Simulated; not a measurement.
**EuCd2P2 (P-3m1): the equilibrium volume**

At what volume is EuCd2P2 (P-3m1) free of pressure?

Computed with an electronic-structure code (DFT r²SCAN, scalar-relativistic, plane waves, PAW (the target; the first runs use scalar-relativistic PBE), unless a step's input says otherwise).

2 further runs of the same task are left out: 2 that didn't finish. Runs told in other sessions of the task aren't counted.

## (1) The system as given

Symmetry: P-3m1, No. 164, trigonal system. Conventional cell: a = 4.340 Å, b = 4.340 Å, c = 7.133 Å, α = 90.00°, β = 90.00°, γ = 120.00°. Cd (site symmetry 3m) has 4 P at 2.64 to 2.79 Å in its first shell of neighbours. Around Eu (site symmetry -3m) lie 6 P at 3.06 Å. Around P (site symmetry 3m) lie 4 Cd at 2.64 to 2.79 Å and 3 Eu at 3.06 Å.

As a file:

```cif
data_structure
_symmetry_space_group_name_H-M 'P 1'
_symmetry_Int_Tables_number 1
_cell_length_a 4.3397
_cell_length_b 4.3397
_cell_length_c 7.1326
_cell_angle_alpha 90.000
_cell_angle_beta 90.000
_cell_angle_gamma 120.000
_cell_volume 116.33
loop_
_atom_site_label
_atom_site_type_symbol
_atom_site_fract_x
_atom_site_fract_y
_atom_site_fract_z
_atom_site_occupancy
Cd1 Cd 0.66667 0.33333 0.36159 1
Cd2 Cd 0.33333 0.66667 0.63841 1
Eu1 Eu 0.00000 0.00000 0.00000 1
P1 P 0.66667 0.33333 0.75297 1
P2 P 0.33333 0.66667 0.24703 1
```

The moments start at Eu 7.00 μB.

## (2) Relaxing cell and atoms (PBE, 6×6×4 mesh)

File input.yaml:

```yaml
crystal:
  lattice:
    - [4.3397285508, 0.0, 0.0]
    - [-2.1698642754, 3.7583151705, 0.0]
    - [0.0, 0.0, 7.13261692]
  atoms:
    - { symbol: Cd, position: [0.6666666667, 0.3333333333, 0.36159118] }
    - { symbol: Cd, position: [0.3333333333, 0.6666666667, 0.63840882] }
    - { symbol: Eu, position: [0.0, 0.0, 0.0], spin: 7.0 }
    - { symbol: P, position: [0.6666666667, 0.3333333333, 0.75297234] }
    - { symbol: P, position: [0.3333333333, 0.6666666667, 0.24702766] }
basis:
  ecutwfc: 420
  ecutrho_ratio: 4
kpoints:
  mp_grid: { grid: [6, 6, 4] }
hamiltonian:
  xc: pbe
scf:
  occupations: { method: gaussian, width: 0.05 }
output:
  forces: true
  stress: true
  eigenvalues: true
  populations: true
magnetization:
  spin_polarized: true
relax:
  f_tol: 0.03
  max_steps: 60
  cell: { stress_tol: 0.3 }
```

Command:

```sh
$ dft run input.yaml --threads 4 --pin off --max-ram 7168MiB --backend cpu --events-out ev --progress --plain --runs-dir out
```

The program printed:

```text
Warning: RAYON_NUM_THREADS=4 ignored (pool sized by the plan → 4); use --threads N
Eu: projections on atomic orbitals take those of the free atom [Kr 4d10] 4f7 5s2 5p6 5d0 6s2, of charge +0.00 (hamiltonian.pseudopotentials.projection_atoms); the dataset's partial waves leave at most 1.0e-3 of an orbital's norm unspanned inside its sphere
Engine: dft, aarch64-unknown-linux-gnu
Pseudopotentials: kind: paw
Pseudopotential: Cd, paw, valence charge 20, recommended cutoff 420 eV (normal), Cd.paw
Pseudopotential: Eu, paw, valence charge 17, recommended cutoff 420 eV (normal), Eu.paw
Pseudopotential: P, paw, valence charge 5, recommended cutoff 420 eV (normal), P.paw
Functional definition: PBE
  parameter kappa = 0.804
  parameter beta = 0.06672455060314922
  exchange = pbe_x(kappa = kappa, mu = beta*pi^2/3)
  correlation = pbe_c(beta = beta)
Crystal: 5 atoms, lattice volume = 116.333 Å³
Basis set: ecut = 420 eV, 2273 PW (Γ), exchange–correlation on 60×60×96 points (8 copies of the dense FFT grid, shifted against one another)
Bands: 45, of which v1, the nominal top of the filled ones, is band 34 counted from 1 (33 counted from 0)
Symmetry: 12 space group operations
Space group: P-3m1 (ITA 164), of the structure as read, at distance tolerance 4.9e-5 Å
Magnetic group: BNS 164.85 (UNI 1315), of the structure as read, at distance tolerance 4.9e-5 Å
k-points: 24 of 144
Non-local potential: Cd, projectors of the file, l = 0: 3, l = 1: 2, l = 2: 2, l = 3: 1
Non-local potential: Eu, projectors of the file, l = 0: 3, l = 1: 2, l = 2: 2, l = 3: 3
Non-local potential: P, projectors of the file, l = 0: 2, l = 1: 2, l = 2: 2
PAW form: soft (Blöchl's): semilocal exchange-correlation on the pseudo side does not see the compensation charge
PAW one-centre angular grid: Cd, 590 points (default); XC on 64 Gauss nodes
PAW one-centre angular grid: Eu, 590 points (default); XC on 64 Gauss nodes
PAW one-centre angular grid: P, 110 points (default); XC on 64 Gauss nodes
Initial density: superposition of atomic densities (chi_scale 0.1, normalization cell)
Starting moments: Σ|m| = 7 μB on 1 of 5 sites
Initial wavefunctions: pseudopotential atomic-orbital guess
Functional: x = pbe(κ = 0.804, μ = 0.2195149727645171), c = pbe(β = 0.06672455060314922)
SCF iter   1: F=—  HF=-26790.348140 eV  |F-HF|=—  |Δ(HF+E_count)|=         —  Δρ=3.51e-2 (↑3.51e-2 ↓2.44e-2)  dr2=6.97e0  dr2_m=4.21e-1  M=6.986 μB ∫|m|=7.097 μB  β_m=0.30  ethr=3.10e-3  ⟨swp⟩=6.5  Hψ=8092  notcnv=0
Mixer restart at iter 1: flushing history
preconditioner: auto → Kerker (q_TF=auto, 2.489 Å⁻¹)  [metal: Δε(μ)=0.043 eV  Ē_g=10.612 eV  σ=0.050 eV  W_gap=0.42  n_scr=34 (ndim 8)  ℏωp=24.1 eV  f_vac=0.010  D(μ)=4.46/eV (n_scr^D=34)]
spin=Collinear: Kerker preconditioning applied to the charge; magnetization (m = ρ↑ − ρ↓) channel mixes plain (no charge-response kernel on spin).
SCF iter   2: F=—  HF=-26790.020837 eV  |F-HF|=—  |Δ(HF+E_count)|=   3.27e-1  Δρ=2.36e-2 (↑2.36e-2 ↓1.74e-2)  dr2=4.07e0  dr2_m=1.84e-1  M=6.986 μB ∫|m|=7.103 μB  β_m=0.58  ethr=3.10e-3  ⟨swp⟩=2.5  Hψ=3269  notcnv=0  defer=145
SCF iter   3: F=—  HF=-26789.804690 eV  |F-HF|=—  |Δ(HF+E_count)|=   2.16e-1  Δρ=1.39e-2 (↑1.39e-2 ↓4.95e-3)  dr2=8.17e-1  dr2_m=4.49e-2  M=6.990 μB ∫|m|=7.154 μB  β_m=0.58  ethr=3.10e-3  ⟨swp⟩=3.2  Hψ=3777  notcnv=0  defer=144
SCF iter   4: F=—  HF=-26789.906904 eV  |F-HF|=—  |Δ(HF+E_count)|=   1.02e-1  Δρ=3.43e-3 (↑3.43e-3 ↓3.06e-3)  dr2=1.63e-1  dr2_m=1.01e-3  M=6.992 μB ∫|m|=7.150 μB  β_m=0.74  ethr=1.22e-3  ⟨swp⟩=3.6  Hψ=4529  notcnv=0  defer=167
SCF iter   5: F=—  HF=-26789.896706 eV  |F-HF|=—  |Δ(HF+E_count)|=   1.02e-2  Δρ=1.78e-3 (↑1.78e-3 ↓1.49e-3)  dr2=3.74e-2  dr2_m=1.81e-4  M=6.989 μB ∫|m|=7.132 μB  β_m=0.79  ethr=2.43e-4  ⟨swp⟩=3.7  Hψ=4306  notcnv=0  defer=167
SCF iter   6: F=—  HF=-26789.887110 eV  |F-HF|=—  |Δ(HF+E_count)|=   9.60e-3  Δρ=1.62e-3 (↑1.62e-3 ↓7.50e-4)  dr2=5.98e-3  dr2_m=5.29e-4  M=6.985 μB ∫|m|=7.111 μB  β_m=0.89  ethr=5.58e-5  ⟨swp⟩=3.5  Hψ=4012  notcnv=0  defer=171
SCF iter   7: F=—  HF=-26789.892273 eV  |F-HF|=—  |Δ(HF+E_count)|=   5.16e-3  Δρ=5.20e-4 (↑5.20e-4 ↓2.74e-4)  dr2=1.26e-3  dr2_m=3.48e-5  M=6.979 μB ∫|m|=7.101 μB  β_m=0.95  ethr=8.92e-6  ⟨swp⟩=2.2  Hψ=3958  notcnv=0  defer=188
SCF iter   8: F=—  HF=-26789.892867 eV  |F-HF|=—  |Δ(HF+E_count)|=   5.94e-4  Δρ=1.50e-4 (↑1.50e-4 ↓1.35e-4)  dr2=2.32e-4  dr2_m=1.54e-6  M=6.977 μB ∫|m|=7.100 μB  β_m=0.97  ethr=1.87e-6  ⟨swp⟩=2.1  Hψ=3558  notcnv=0  defer=193
SCF iter   9: F=—  HF=-26789.892976 eV  |F-HF|=—  |Δ(HF+E_count)|=   1.09e-4  Δρ=4.89e-5 (↑4.89e-5 ↓4.63e-5)  dr2=2.49e-5  dr2_m=1.39e-7  M=6.977 μB ∫|m|=7.101 μB  β_m=0.99  ethr=3.47e-7  ⟨swp⟩=2.0  Hψ=3367  notcnv=0  defer=193
SCF iter  10: F=—  HF=-26789.895551 eV  |F-HF|=—  |Δ(HF+E_count)|=   2.57e-3  Δρ=3.48e-5 (↑3.48e-5 ↓1.39e-5)  dr2=2.23e-6  dr2_m=2.95e-7  M=6.977 μB ∫|m|=7.101 μB  β_m=0.99  ethr=3.71e-8  ⟨swp⟩=2.0  Hψ=3346  notcnv=0  defer=193
SCF iter  11: F=—  HF=-26789.895554 eV  |F-HF|=—  |Δ(HF+E_count)|=   3.26e-6  Δρ=9.72e-6 (↑9.72e-6 ↓4.02e-6)  dr2=1.81e-7  dr2_m=2.06e-8  M=6.977 μB ∫|m|=7.101 μB  β_m=1.00  ethr=3.33e-9  ⟨swp⟩=2.2  Hψ=3414  notcnv=0  defer=193
SCF iter  12: F=—  HF=-26789.895554 eV  |F-HF|=—  |Δ(HF+E_count)|=   3.15e-7  Δρ=2.40e-6 (↑2.40e-6 ↓1.44e-6)  dr2=2.02e-8  dr2_m=7.94e-10  M=6.977 μB ∫|m|=7.101 μB  β_m=1.00  ethr=2.70e-10  ⟨swp⟩=2.5  Hψ=3536  notcnv=0  defer=193
SCF iter  13: F=-26789.895554 eV  HF=-26789.895554 eV  |F-HF|=9.45e-8  |Δ(HF+E_count)|=   2.07e-8  Δρ=8.46e-6 (↑8.46e-6 ↓4.84e-7)  dr2=9.17e-8  dr2_m=1.88e-8  M=6.977 μB ∫|m|=7.101 μB  ethr=3.02e-11  ⟨swp⟩=11.6  Hψ=10955  notcnv=0
SCF 1 converged in 13 iterations: F = -26789.895554 eV  dr2 = 9.17e-8
relax step   1: F+E_penalty+E_count = -26789.89555436 eV  Δ(F+E_penalty+E_count) = +0.000e0 eV  max|allowed force component| = 1.559e-1 eV/Å  Δτ_max = 0.0000 Å  P = +0.489 GPa  Ω = 116.333 Å³  (13 SCF iters, dr2 threshold 1.00e-7 eV, accepted)
[... 19 lines left out ...]
relax step   2: F+E_penalty+E_count = -26789.89950471 eV  Δ(F+E_penalty+E_count) = -3.950e-3 eV  max|allowed force component| = 8.935e-2 eV/Å  Δτ_max = 0.0384 Å  P = -0.201 GPa  Ω = 117.091 Å³  energy of the carried Pulay correction = -2.796e-4 eV  (10 SCF iters, dr2 threshold 5.00e-7 eV, accepted)
[... 13 lines left out ...]
relax step   3: F+E_penalty+E_count = -26789.90171630 eV  Δ(F+E_penalty+E_count) = -2.212e-3 eV  max|allowed force component| = 1.893e-2 eV/Å  Δτ_max = 0.0123 Å  P = +0.025 GPa  Ω = 116.807 Å³  energy of the carried Pulay correction = -1.748e-4 eV  (7 SCF iters, dr2 threshold 4.99e-7 eV, accepted)
[... 12 lines left out ...]
relax step   4: F+E_penalty+E_count = -26789.90188885 eV  Δ(F+E_penalty+E_count) = -1.726e-4 eV  max|allowed force component| = 1.888e-2 eV/Å  Δτ_max = 0.0000 Å  P = +0.024 GPa  Ω = 116.807 Å³  stress off target by 7.34e-2 GPa  SCF on the basis re-selected at this cell (its energy is not comparable with the rows above)  (7 SCF iters)
basis re-selected at this cell: Δ(F+E_penalty+E_count) = -1.726e-4 eV, ΔP = -0.001 GPa vs the last step (what re-selecting the basis moved, of the pressure what is left beyond the Pulay correction that the steps carried, after the strain that the cell walked since its last selection, with what the two solves' SCF thresholds leave and, on support functions, any second-order correction that the steps lacked; it is no measure of the basis error at this ecutwfc). This SCF's stress stands 7.34e-2 GPa from its target on what of the cell is left free (relax.cell.stress_tol is 3.00e-1 GPa) and its largest allowed force component is 1.89e-2 eV/Å (relax.f_tol is 3.00e-2 eV/Å): within both
SCF converged after 7 iterations
Magnetization: 6.9609 μB (36.9804 up, 30.0196 down)
Absolute magnetization: 7.0906 μB (∫|ρ↑−ρ↓|, with the PAW one-centre terms)
Spin contamination: 0.0220 ħ² per cell (⟨S²⟩ above its minimum at these occupations)
Per-site moments (μB) at R_I (Å): [(0.002320006333690794, 1.093432041921042), (0.0023200063336909606, 1.0934320419210422), (6.765717664231408, 1.2591894555674665), (-0.02209427890459266, 1.0934320419210422), (-0.022094278904593045, 1.093432041921042)]
Free energy (F): -26789.901889 eV
Harris-Foulkes:  -26789.901889 eV  (|F-HF|=1.89e-10)
Internal energy: -26789.900880 eV  (E = F + TS)
E sigma→0 (E₀):  -26789.901384 eV
Entropy (-TS):   -0.001009 eV (-0.202 meV/atom)
Fermi energy:    11.446528 eV
--- Per-component energies (eV) ---
  E_band       = -886.819848
  E_kinetic    = 1501.768540
  E_local      = -9451.372159  (includes V_loc(G=0)·N_el)
  E_nonlocal   = 604.873893
  E_hartree    = 4270.768306
  E_xc         = -655.663305
  E_vxc        = -770.328797  (∫ρ·V_xc dr)
  E_paw        = -15690.606389  (= ΣΔE_a)
  E_vpaw       = -1313.297310  (= ΣTr[D̂ρ^β])
  E_aug_tail   = 0.000032  (compensation charges beyond the density's cutoff)
  E_ewald      = -7369.669799
  E_smearing   = -0.001009  (= −TS)
  E_closure    = -0.000000  (closes the sum)
  Σ components = -26789.901889   (vs F -26789.901889, Δ=0.00e0)
--- Forces (eV/Å), atoms counted from 1 ---
  atom   1  Cd     0.00000000     0.00000000     0.01888048
  atom   2  Cd    -0.00000000    -0.00000000    -0.01888048
  atom   3  Eu    -0.00000000    -0.00000000     0.00000000
  atom   4  P      0.00000000     0.00000000    -0.00780444
  atom   5  P      0.00000000    -0.00000000     0.00780444
  max |Σ_I F_I| component: 2.71e-31 eV/Å
--- Stress (GPa, compression-positive) ---
        0.073150       0.000000      -0.000000
        0.000000       0.073150      -0.000000
        0.000000      -0.000000      -0.073440
  P = ⅓ Tr σ = 0.0243 GPa (0.243 kbar)
--- Band table (eV; the first three rows and the last of 48) ---
  k-point 0 ↑: bands = ["-91.9259", "-91.9250", "-52.9926", "-52.9859", "-52.9851", "-52.9851", "-52.9799", "-52.9799", "-29.9786", "-8.8700", "-8.7234", "-8.7234", "-0.3260", "0.3011", "1.7856", "1.7856", "1.8078", "1.8078", "2.1228", "2.1228", "2.2692", "2.4277", "2.4277", "2.5847", "5.7871", "9.0645", "9.0645", "10.0046", "10.1625", "10.1625", "11.0576", "11.1379", "11.1379", "11.1912", "11.2141", "11.5045", "11.5474", "11.5474", "11.7521", "12.6329", "12.8593", "12.8593", "14.1399", "14.1399", "15.3444"]
[... 3 lines left out ...]
--- Relaxed structure (3 steps of the walk, 3 accepted, 1 SCFs on fresh bases) ---
  F+E_penalty+E_count = -26789.90188885 eV   max|allowed force component| = 1.888e-2 eV/Å   (the final SCF, on the basis selected at the relaxed cell)
  cell:  # Å, volume = 116.8066 Å³
    - [4.360681618036335, 0.0, 0.0]
    - [-2.1803408090181673, 3.7764610590352956, -1.976988753079024e-33]
    - [0.0, -3.751974699063082e-33, 7.092966667620759]
  atoms:
    - { symbol: Cd, position: [0.6666666666666666, 0.3333333333333333, 0.36030146442538125] }
    - { symbol: Cd, position: [0.3333333333333333, 0.6666666666666666, 0.6396985355746186] }
    - { symbol: Eu, position: [-4.198544609102504e-35, -2.7757439328005905e-35, 3.891359360377497e-19] }
    - { symbol: P, position: [0.6666666666666666, 0.3333333333333333, 0.7566335234057663] }
    - { symbol: P, position: [0.3333333333333333, 0.6666666666666666, 0.24336647659423377] }
--- Löwdin populations: 5 sites ---
  site symbol       q [e]    m [muB]
     0     Cd     18.7759     0.0044
     1     Cd     18.7759     0.0044
     2     Eu     17.1031     7.0099
     3      P      5.9359    -0.0417
     4      P      5.9359    -0.0417
  spilling = 0.007062 (of n_electrons = 67.000000)
```

Wall time 26 s (4 threads of Arm Neoverse V1, shared host); peak memory 0.62 GiB.

The steps of the relaxation:

```
step  energy from step 1 (meV/atom)  largest force component (eV/Å)  pressure (GPa)  volume (Å³/atom)
   1                            0.0                           0.156            0.49            23.267
   2                           -0.8                           0.089           -0.20            23.418
   3                           -1.2                           0.019            0.03            23.361
   4                           -1.3                           0.019            0.02            23.361
```

Step 1 is the start. Step 4 repeats the geometry before it on a plane-wave basis chosen anew for the final cell, which leaves the energy as it was. The run keeps the 12 symmetry operations that it found, so it can't reach a distortion that breaks them.

Read off: volume 23.361 Å³/atom, pressure 0.02 GPa, metallic, spin moments in the atoms' spheres Eu 6.77 μB.

[end of part 1 of 4]
